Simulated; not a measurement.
**Fe2Ni: a trial structure relaxed**

Aim: relax Fe2Ni from this start, structure listed in a database for this formula (Fd-3m, No. 227), and see where it ends.

Method: DFT PBE, scalar-relativistic, plane waves, PAW.

1 further run of the same task is left out (it didn't finish).

**1. The starting structure**

Symmetry: Fd-3m, No. 227, cubic system. The conventional cell has a = 6.528 Å, b = 6.528 Å, c = 6.528 Å, α = 90.00°, β = 90.00°, γ = 90.00°. Fe (site symmetry -3m) has 6 Fe at 2.31 Å as nearest neighbours. Ni (site symmetry -43m) is surrounded by 12 Fe at 2.71 Å and 4 Ni at 2.83 Å.

As a file:

```
Fe Ni
1.0
     0.00000    3.26414    3.26414
     3.26414    0.00000    3.26414
     3.26414    3.26414    0.00000
Fe Ni
4 2
Direct
  0.12500 0.12500 0.62500
  0.12500 0.62500 0.12500
  0.62500 0.12500 0.12500
  0.12500 0.12500 0.12500
  0.75000 0.75000 0.75000
  0.50000 0.50000 0.50000
```

**2. Probe: one point at the start**

Contents of input.yaml:

```yaml
crystal:
  lattice:
    - [0.0, 3.264143, 3.264143]
    - [3.264143, 0.0, 3.264143]
    - [3.264143, 3.264143, 0.0]
  atoms:
    - { symbol: Fe, position: [0.125, 0.125, 0.625], spin: 4.0 }
    - { symbol: Fe, position: [0.125, 0.625, 0.125], spin: 4.0 }
    - { symbol: Fe, position: [0.625, 0.125, 0.125], spin: 4.0 }
    - { symbol: Fe, position: [0.125, 0.125, 0.125], spin: 4.0 }
    - { symbol: Ni, position: [0.75, 0.75, 0.75], spin: 2.0 }
    - { symbol: Ni, position: [0.5, 0.5, 0.5], spin: 2.0 }
basis:
  ecutwfc: 420
kpoints:
  mp_grid: { grid: [6, 6, 6] }
hamiltonian:
  xc: pbe
scf:
  occupations: { method: gaussian, width: 0.1 }
  lower_state_search: "off"
output:
  forces: true
  stress: true
  eigenvalues: true
  populations: true
magnetization:
  spin_polarized: true
```

Run with:

```sh
$ dft run input.yaml --threads 1 --pin off --max-ram 2560MiB --backend cpu --events-out ev --progress --plain --runs-dir out
```

Output, shortened:

```text
Warning: RAYON_NUM_THREADS=1 ignored (pool sized by the plan → 1); use --threads N
[...]
Pseudopotentials: kind: paw
Pseudopotential: Fe, paw, valence charge 16, recommended cutoff 420 eV (normal), Fe.paw
Pseudopotential: Ni, paw, valence charge 18, recommended cutoff 420 eV (normal), Ni.paw
Functional definition: PBE
[...]
Crystal: 6 atoms, lattice volume = 69.556 Å³
Basis set: ecut = 420 eV, 1363 PW (Γ), exchange–correlation on 64×64×64 points (8 copies of the dense FFT grid, shifted against one another)
Bands: 72, of which v1, the nominal top of the filled ones, is band 50 counted from 1 (49 counted from 0)
Symmetry: 48 space group operations
Space group: Fd-3m (ITA 227), of the structure as read, at distance tolerance 4.1e-5 Å
Magnetic group: BNS 227.128 (UNI 1630), of the structure as read, at distance tolerance 4.1e-5 Å
k-points: 16 of 216
[...]
Starting moments: Σ|m| = 20 μB on 6 of 6 sites
[...]
SCF iter   1: F=—  HF=-29598.627674 eV  |F-HF|=—  |Δ(HF+E_count)|=         —  Δρ=1.06e-1 (↑1.06e-1 ↓9.64e-2)  dr2=3.47e0  dr2_m=6.05e0  M=13.024 μB ∫|m|=13.585 μB  β_m=0.30  ethr=3.10e-3  ⟨swp⟩=5.4  Hψ=7470  notcnv=0  defer=22
[...]
spin=Collinear: Kerker preconditioning applied to the charge; magnetization (m = ρ↑ − ρ↓) channel mixes plain (no charge-response kernel on spin).
[...]
SCF converged after 15 iterations
Magnetization: 9.9133 μB (54.9567 up, 45.0433 down)
Absolute magnetization: 10.5713 μB (∫|ρ↑−ρ↓|, with the PAW one-centre terms)
Spin contamination: 0.1597 ħ² per cell (⟨S²⟩ above its minimum at these occupations)
Per-site moments (μB) at R_I (Å): [(2.091394385425517, 0.9520902806508227), (2.091394385425518, 0.9520902806508227), (2.0913943854255166, 0.9520902806508227), (2.091394385425518, 0.9520902806508227), (0.795434348864046, 1.1164248142848325), (0.7954343488640453, 1.1164248142848328)]
Free energy (F): -29600.392373 eV
[...]
E sigma→0 (E₀):  -29600.385735 eV
Entropy (-TS):   -0.013276 eV (-2.213 meV/atom)
Fermi energy:    17.793324 eV
[...]
--- Forces (eV/Å), atoms counted from 1 ---
  atom   1  Fe     0.00000000    -0.00000000    -0.00000000
  atom   2  Fe     0.00000000    -0.00000000     0.00000000
  atom   3  Fe     0.00000000    -0.00000000     0.00000000
  atom   4  Fe     0.00000000    -0.00000000    -0.00000000
  atom   5  Ni    -0.00000000     0.00000000     0.00000000
  atom   6  Ni     0.00000000    -0.00000000     0.00000000
[...]
--- Stress (GPa, compression-positive) ---
        2.262289       0.000000       0.000000
       -0.000000       2.262289      -0.000000
        0.000000       0.000000       2.262289
  P = ⅓ Tr σ = 2.2623 GPa (22.623 kbar)
--- Band table (eV; the first three rows and the last of 32) ---
[...]
--- Löwdin populations: 6 sites ---
  site symbol       q [e]    m [muB]
     0     Fe     15.8585     2.1718
     1     Fe     15.8585     2.1718
     2     Fe     15.8585     2.1718
     3     Fe     15.8585     2.1718
     4     Ni     17.6974     0.7604
     5     Ni     17.6974     0.7604
  spilling = 0.011710 (of n_electrons = 100.000000)
```

Wall time 12 s (1 thread of Intel Xeon Platinum 8488C (Sapphire Rapids), shared host); peak memory 0.47 GiB.

By site:

```csv
atom,moment in the atom's sphere (μB),Löwdin electrons
Fe1,2.09,15.86
Fe2,2.09,15.86
Fe3,2.09,15.86
Fe4,2.09,15.86
Ni5,0.80,17.70
Ni6,0.80,17.70
```

The Löwdin counts miss 1.17 of the 100 electrons, which the atomic orbitals do not span, so they are no charges.

Read-out: pressure 2.3 GPa, largest force 0.00 eV/Å, gap on this mesh none (metal). The gap decides the next run's mesh: 10×10×10 points.

(Part 1 of 2 ends here.)
